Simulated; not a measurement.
# N2 on Ru (Ruthenium) (111), part 4 of 4

Aim: for Ru (Ruthenium), prepare the clean (111) slab, then compare the adsorption sites of N2.

DFT RPBE, scalar-relativistic, plane waves, PAW. Earlier steps stand in the parts before.

### Step 6. Start: N2, bridge (Ru-Ru)

input.yaml

```yaml
crystal:
  lattice:
    - [4.734202282, 0.0, 0.0]
    - [-2.367101141, 4.5277031494, 0.0]
    - [0.0, 0.0, 26.6145186781]
  atoms:
    - { symbol: Ru, position: [0.2347241705, 0.1361150076, 0.3193745527] }
    - { symbol: Ru, position: [0.1286138387, 0.5905610107, 0.3438518644] }
    - { symbol: Ru, position: [0.6891701735, 0.0450070137, 0.368329176] }
    - { symbol: Ru, position: [0.5830598417, 0.4994530168, 0.3928064877] }
    - { symbol: Ru, position: [0.1436161766, 0.9538990198, 0.4172837993] }
    - { symbol: Ru, position: [0.0380067725, 0.4073790641, 0.4406965301] }
    - { symbol: Ru, position: [0.5929520759, 0.8605784856, 0.4650191035] }
    - { symbol: Ru, position: [0.4962899285, 0.3191512342, 0.4910825372] }
    - { symbol: Ru, position: [0.0565090883, 0.7683383913, 0.5150821689] }
    - { symbol: Ru, position: [0.9460088704, 0.2223612383, 0.5360034289] }
    - { symbol: Ru, position: [0.5121331296, 0.6819045825, 0.5569924754] }
    - { symbol: "N", position: [0.4460088704, 0.2223612383, 0.5885541959] }
    - { symbol: "N", position: [0.4460088704, 0.2223612383, 0.6298850204] }
basis:
  ecutwfc: 420
kpoints:
  mp_grid: { grid: [7, 7, 1] }
hamiltonian:
  xc: rpbe
scf:
  occupations: { method: gaussian, width: 0.1 }
output:
  forces: true
  eigenvalues: true
relax:
  adjacent_minimum: "off"
  f_tol: 0.03
  max_steps: 70
  constraints: [{ sites: [0, 1, 2, 3, 4] }]
efield:
  axis: 3
  dipole_correction: true
```

On the command line:

```bash
dft run input.yaml --threads 2 --pin off --max-ram 5120MiB --backend cpu --events-out ev --progress --plain --runs-dir out
```

Output:

```text
Warning: RAYON_NUM_THREADS=2 ignored (pool sized by the plan → 2); use --threads N
Engine: dft, x86_64-unknown-linux-gnu
Pseudopotentials: kind: paw
Pseudopotential: Ru, paw, valence charge 16, recommended cutoff 420 eV (normal), Ru.paw
Pseudopotential: N, paw, valence charge 5, recommended cutoff 420 eV (normal), N.paw
Functional definition: RPBE
  parameter kappa = 0.804
  parameter beta = 0.06672455060314922
  exchange = rpbe_x(kappa = kappa, mu = beta*pi^2/3)
  correlation = pbe_c(beta = beta)
Crystal: 13 atoms, lattice volume = 570.484 Å³
Basis set: ecut = 420 eV, 11157 PW (Γ), exchange–correlation on 64×72×360 points (8 copies of the dense FFT grid, shifted against one another)
Bands: 112, of which v1, the nominal top of the filled ones, is band 93 counted from 1 (92 counted from 0)
Symmetry: 1 space group operations
Space group: P1 (ITA 1), of the structure as read, at distance tolerance 8.3e-5 Å
k-points: 25 of 49 (time reversal used)
Non-local potential: Ru, projectors of the file, l = 0: 3, l = 1: 2, l = 2: 2, l = 3: 1
Non-local potential: N, projectors of the file, l = 0: 2, l = 1: 2, l = 2: 1
PAW form: soft (Blöchl's): semilocal exchange-correlation on the pseudo side does not see the compensation charge
PAW frozen core: Ru, regenerated for the run's functional, and the local potential with it (the file was generated under x = pbe(κ = 0.804, μ = 0.2195149727645171), c = pbe(β = 0.06672455060314922))
PAW frozen core: N, regenerated for the run's functional, and the local potential with it (the file was generated under x = pbe(κ = 0.804, μ = 0.2195149727645171), c = pbe(β = 0.06672455060314922))
PAW one-centre angular grid: Ru, 590 points (default); XC on 64 Gauss nodes
PAW one-centre angular grid: N, 110 points (default); XC on 64 Gauss nodes
Initial density: superposition of atomic densities (neutral atoms: chi_scale 0, normalization atom), corrected by the library's trained network
Initial wavefunctions: pseudopotential atomic-orbital guess
Functional: x = rpbe, c = pbe(β = 0.06672455060314922)
SCF iter   1: F=—  HF=-65507.644881 eV  |F-HF|=—  |Δ(HF+E_count)|=         —  Δρ=8.08e-3  dr2=1.29e0  ethr=1.77e-3  p=-0.075 e·Å  D=-2.37e-2 V/Å  ΔV_dip=0.63 eV  dr2_dipole=3.48e-1  V_vac-E_F(+/−)=4.69/4.06 eV  ⟨swp⟩=7.9  Hψ=11902  notcnv=0
efield: sawtooth ramp at fractional position 0.9246 (placed from the atoms, in the widest stretch of the axis that holds none; the zero of the levels goes with the place), width 0.1000; the density the first Hamiltonian is built on has a dipole p = -0.075 e·Å; the dipole correction subtracts the counter field D = -2.37e-2 V/Å, which shifts the + side's vacuum level by +0.63 eV against the − side's; the planar-averaged density in the ramp window peaks in size at 5.3e-6 e/Å³
preconditioner: auto → LDOS  [metal: Δε(μ)=0.015 eV  Ē_g=4.893 eV  σ=0.100 eV  W_gap=0.09  n_scr=108 (ndim 8)  ℏωp=15.4 eV  f_vac=0.630  D(μ)=14.86/eV (n_scr^D=100)  β→1.0]
SCF iter   2: F=—  HF=-65507.629827 eV  |F-HF|=—  |Δ(HF+E_count)|=   1.51e-2  Δρ=3.85e-3  dr2=1.43e-1  ethr=6.91e-4  p=-0.054 e·Å  D=-1.70e-2 V/Å  ΔV_dip=0.45 eV  dr2_dipole=1.66e-2  V_vac-E_F(+/−)=4.62/4.16 eV  ⟨swp⟩=2.0  Hψ=3776  notcnv=0  defer=172
SCF iter   3: F=—  HF=-65507.623849 eV  |F-HF|=—  |Δ(HF+E_count)|=   5.98e-3  Δρ=1.28e-3  dr2=1.29e-2  ethr=7.66e-5  p=-0.047 e·Å  D=-1.49e-2 V/Å  ΔV_dip=0.40 eV  dr2_dipole=4.71e-6  V_vac-E_F(+/−)=4.59/4.19 eV  ⟨swp⟩=2.0  Hψ=3839  notcnv=0  defer=172
SCF iter   4: F=—  HF=-65507.622606 eV  |F-HF|=—  |Δ(HF+E_count)|=   1.24e-3  Δρ=3.85e-4  dr2=1.68e-3  ethr=6.93e-6  p=-0.046 e·Å  D=-1.45e-2 V/Å  ΔV_dip=0.39 eV  dr2_dipole=1.11e-5  V_vac-E_F(+/−)=4.57/4.19 eV  ⟨swp⟩=2.3  Hψ=4032  notcnv=0  defer=143
SCF iter   5: F=—  HF=-65507.622790 eV  |F-HF|=—  |Δ(HF+E_count)|=   1.84e-4  Δρ=1.68e-4  dr2=3.42e-4  ethr=9.03e-7  p=-0.044 e·Å  D=-1.38e-2 V/Å  ΔV_dip=0.37 eV  dr2_dipole=9.32e-6  V_vac-E_F(+/−)=4.56/4.19 eV  ⟨swp⟩=2.0  Hψ=4454  notcnv=0  defer=114
SCF iter   6: F=-65507.622813 eV  HF=-65507.622805 eV  |F-HF|=8.07e-6  |Δ(HF+E_count)|=   1.42e-5  Δρ=4.71e-5  dr2=1.98e-5  ethr=1.21e-8  p=-0.043 e·Å  D=-1.36e-2 V/Å  ΔV_dip=0.36 eV  dr2_dipole=4.04e-7  V_vac-E_F(+/−)=4.55/4.19 eV  ⟨swp⟩=12.6  Hψ=15095  notcnv=0
SCF 1 converged in 6 iterations: F = -65507.622813 eV  dr2 = 1.98e-5
relax step   1: F+E_penalty+E_count = -65507.62281263 eV  Δ(F+E_penalty+E_count) = +0.000e0 eV  max|allowed force component| = 5.118e0 eV/Å  Δτ_max = 0.0000 Å  (6 SCF iters, dr2 threshold 2.25e-5 eV, accepted)
[... from here on, the SCF cycles and remarks between the steps are left out ...]
relax step   2: F+E_penalty+E_count = -65508.04665202 eV  Δ(F+E_penalty+E_count) = -4.238e-1 eV  max|allowed force component| = 1.118e0 eV/Å  Δτ_max = 0.1945 Å  (6 SCF iters, dr2 threshold 1.00e-4 eV, accepted)
relax step   3: F+E_penalty+E_count = -65508.29118667 eV  Δ(F+E_penalty+E_count) = -2.445e-1 eV  max|allowed force component| = 2.510e0 eV/Å  Δτ_max = 0.1948 Å  (5 SCF iters, dr2 threshold 7.81e-5 eV, accepted)
relax step   4: F+E_penalty+E_count = -65508.54313452 eV  Δ(F+E_penalty+E_count) = -2.519e-1 eV  max|allowed force component| = 3.450e0 eV/Å  Δτ_max = 0.1949 Å  (5 SCF iters, dr2 threshold 1.00e-4 eV, accepted)
relax step   5: F+E_penalty+E_count = -65508.82841510 eV  Δ(F+E_penalty+E_count) = -2.853e-1 eV  max|allowed force component| = 3.827e0 eV/Å  Δτ_max = 0.1950 Å  (6 SCF iters, dr2 threshold 1.00e-4 eV, accepted)
relax step   6: F+E_penalty+E_count = -65509.07815644 eV  Δ(F+E_penalty+E_count) = -2.497e-1 eV  max|allowed force component| = 3.029e0 eV/Å  Δτ_max = 0.1946 Å  (6 SCF iters, dr2 threshold 1.00e-4 eV, accepted)
relax step   7: F+E_penalty+E_count = -65509.22829626 eV  Δ(F+E_penalty+E_count) = -1.501e-1 eV  max|allowed force component| = 1.282e0 eV/Å  Δτ_max = 0.1912 Å  (5 SCF iters, dr2 threshold 1.00e-4 eV, accepted)
relax step   8: F+E_penalty+E_count = -65509.30538002 eV  Δ(F+E_penalty+E_count) = -7.708e-2 eV  max|allowed force component| = 5.007e-1 eV/Å  Δτ_max = 0.1945 Å  (6 SCF iters, dr2 threshold 1.00e-4 eV, accepted)
relax step   9: F+E_penalty+E_count = -65509.35138237 eV  Δ(F+E_penalty+E_count) = -4.600e-2 eV  max|allowed force component| = 3.500e-1 eV/Å  Δτ_max = 0.2000 Å  (5 SCF iters, dr2 threshold 3.82e-5 eV, accepted)
SCF iter   1: F=—  HF=-65509.458757 eV  |F-HF|=—  |Δ(HF+E_count)|=         —  Δρ=1.01e-2  dr2=2.36e-1  ethr=1.46e-3  p=-0.102 e·Å  D=-3.23e-2 V/Å  ΔV_dip=0.86 eV  dr2_dipole=2.89e-5  V_vac-E_F(+/−)=5.10/4.24 eV  ⟨swp⟩=3.0  Hψ=6530  notcnv=0  defer=130
efield: sawtooth ramp at fractional position 0.9246 (handed on by an earlier solve), width 0.1000; the density the first Hamiltonian is built on has a dipole p = -0.102 e·Å; the dipole correction subtracts the counter field D = -3.23e-2 V/Å, which shifts the + side's vacuum level by +0.86 eV against the − side's; the planar-averaged density in the ramp window peaks in size at 6.4e-7 e/Å³
preconditioner: auto → LDOS  [metal: Δε(μ)=0.010 eV  Ē_g=4.887 eV  σ=0.100 eV  W_gap=0.06  n_scr=108 (ndim 8)  ℏωp=15.4 eV  f_vac=0.621  D(μ)=16.26/eV (n_scr^D=108)  β→1.0]
SCF iter   2: F=—  HF=-65509.424888 eV  |F-HF|=—  |Δ(HF+E_count)|=   3.39e-2  Δρ=4.83e-3  dr2=1.02e-1  ethr=1.27e-4  p=-0.114 e·Å  D=-3.62e-2 V/Å  ΔV_dip=0.96 eV  dr2_dipole=1.12e-3  V_vac-E_F(+/−)=5.20/4.24 eV  ⟨swp⟩=3.0  Hψ=4647  notcnv=0  defer=163
SCF iter   3: F=—  HF=-65509.389158 eV  |F-HF|=—  |Δ(HF+E_count)|=   3.57e-2  Δρ=6.34e-4  dr2=1.60e-3  ethr=5.46e-5  p=-0.102 e·Å  D=-3.23e-2 V/Å  ΔV_dip=0.86 eV  dr2_dipole=5.48e-6  V_vac-E_F(+/−)=5.09/4.23 eV  ⟨swp⟩=3.0  Hψ=3920  notcnv=0  defer=163
SCF iter   4: F=—  HF=-65509.389074 eV  |F-HF|=—  |Δ(HF+E_count)|=   8.41e-5  Δρ=3.46e-4  dr2=7.92e-4  ethr=8.62e-7  p=-0.102 e·Å  D=-3.25e-2 V/Å  ΔV_dip=0.86 eV  dr2_dipole=2.23e-6  V_vac-E_F(+/−)=5.10/4.23 eV  ⟨swp⟩=3.0  Hψ=4333  notcnv=0  defer=148
Step cancelled. What follows is not a result of the run: it is the report of the last solve that finished, which converged after 5 SCF iterations.
Free energy (F): -65509.351382 eV
Harris-Foulkes:  -65509.351402 eV  (|F-HF|=1.97e-5)
Internal energy: -65509.270386 eV  (E = F + TS)
E sigma→0 (E₀):  -65509.310884 eV
Entropy (-TS):   -0.080996 eV (-6.230 meV/atom)
Fermi energy:    3.136302 eV
Dipole field:    D = -0.033750 V/Å  (p = -0.106405 e·Å, saw-weighted, corrected)
Work function:   Φ+ = 5.1142 eV   Φ− = 4.2159 eV
Levels:          The Fermi level and band energies are counted from a zero that moves with the ramp; work functions are not
--- Per-component energies (eV) ---
  E_band       = -4191.114907
  E_kinetic    = 5892.846321
  E_local      = -334328.059781  (includes V_loc(G=0)·N_el)
  E_nonlocal   = 3866.841475
  E_hartree    = 162806.319742
  E_xc         = -2200.899687
  E_vxc        = -2758.460977  (∫ρ·V_xc dr)
  E_paw        = -38407.200704  (= ΣΔE_a)
  E_vpaw       = -2473.746881  (= ΣTr[D̂ρ^β])
  E_aug_tail   = -0.001742  (compensation charges beyond the density's cutoff)
  E_efield     = 0.001796  (sawtooth field / dipole correction)
  E_vefield    = -3.888175  (∫n·V_field dr)
  E_ewald      = 136862.020945
  E_core_change = -1.138749  (= ΣΔE_core)
  E_smearing   = -0.080996  (= −TS)
  E_closure    = -0.000000  (closes the sum)
  Σ components = -65509.351382   (vs F -65509.351382, Δ=0.00e0)
--- Forces (eV/Å), atoms counted from 1 ---
  atom   1  Ru     0.19709563    -0.05430855     1.65691791
  atom   2  Ru    -0.13189565     0.02418242     0.42002272
  atom   3  Ru     0.14178278     0.16526473    -0.78296522
  atom   4  Ru     0.18452531    -0.34022779    -0.78599414
  atom   5  Ru    -0.33981010     0.01727865    -0.58943063
  atom   6  Ru    -0.01931861    -0.00898225     0.03495577
  atom   7  Ru     0.04648070    -0.00628256    -0.01950664
  atom   8  Ru     0.01736160    -0.04578979    -0.00613576
  atom   9  Ru     0.02534285     0.02071166    -0.02799604
  atom  10  Ru    -0.02328408    -0.01432328    -0.02484443
  atom  11  Ru    -0.12760096     0.16892713    -0.18277530
  atom  12  N     -0.01029087     0.17750613    -0.04134592
  atom  13  N      0.03975181    -0.10449745     0.35002772
  max |Σ_I F_I| component: 9.30e-4 eV/Å
--- Band table (eV; the first three rows and the last of 25) ---
  k-point 0: bands = ["-69.9832", "-69.9017", "-69.8669", "-69.8109", "-69.7776", "-69.6683", "-69.6277", "-69.4748", "-69.4429", "-69.3737", "-69.1394", "-40.3705", "-40.3061", "-40.2840", "-40.1690", "-40.1120", "-40.0571", "-40.0235", "-39.9760", "-39.9560", "-39.8806", "-39.7648", "-39.7413", "-39.7269", "-39.7076", "-39.6505", "-39.6005", "-39.5895", "-39.5711", "-39.5453", "-39.5023", "-39.4822", "-39.4687", "-39.4405", "-39.4297", "-39.4022", "-39.3461", "-39.2770", "-39.2685", "-39.2185", "-39.1658", "-39.1408", "-39.0610", "-39.0183", "-19.9880", "-7.4315", "-3.9746", "-3.7374", "-3.6987", "-3.1299", "-2.3840", "-2.2686", "-2.2121", "-2.1961", "-1.5119", "-1.4471", "-1.4288", "-1.2394", "-1.1141", "-1.0035", "-0.8615", "-0.8357", "-0.6788", "-0.6543", "-0.3067", "-0.1305", "0.1511", "0.3388", "0.4090", "0.4811", "0.6046", "0.6533", "0.8136", "0.8610", "1.0524", "1.0670", "1.1018", "1.2356", "1.3020", "1.4594", "1.5582", "1.6669", "1.6878", "1.7470", "1.9437", "1.9945", "2.0713", "2.1405", "2.3196", "2.4608", "2.6579", "2.7498", "2.9296", "3.0793", "3.3321", "3.4269", "3.5417", "3.6447", "3.7798", "3.9551", "4.0928", "4.2568", "4.2858", "4.3472", "4.3747", "4.5647", "4.7329", "5.2501", "5.7514", "6.3430", "6.4286", "7.2341"]
[... 3 lines left out ...]
End of that report.
Error: SIGTERM received: cancelled by the caller after 4 completed SCF iterations
```

It took 32 min on 2 threads of AMD EPYC (Zen 3), shared host.

The run hit its time limit, so its numbers aren't used.

### Step 7. Adsorption of N2: the sites compared

No run of the free adsorbate is at hand at this level, so energies count from the lowest end. Places are fractions of a and b; there is one adsorbate per 21.4 Å². Heights count from the highest slab atom, and bonded means within 1.25 times the sum of covalent radii.

```tsv
start	ends at	energy over the lowest (eV)	height (Å)	shortest contact (Å)	Δφ, top (eV)	Δ dipole (e·Å)	in one piece
top (Ru) at (0.51, 0.68)	(0.48, 0.73), 1 bonded	0.00	1.97	N–Ru 2.00	+1.01	-0.111	yes
hollow (nearest Ru) at (0.47, 0.04)	(0.48, 0.73), 1 bonded	0.00	1.97	N–Ru 2.00	+1.01	-0.111	yes
```

### Step 8. What came out

The summary covers parts 1 to 4.

| quantity | value |
| --- | --- |
| clean slab: work function | 4.23 eV (top face), 4.15 eV (bottom face) |
| clean slab: dipole along +c | -0.010 e·Å per cell |
| N2: lowest end | from the top (Ru) start, 1 bonded, 1.97 Å high |

It raises the work function by 1.01 eV, as a dipole layer with its negative end outwards does. 
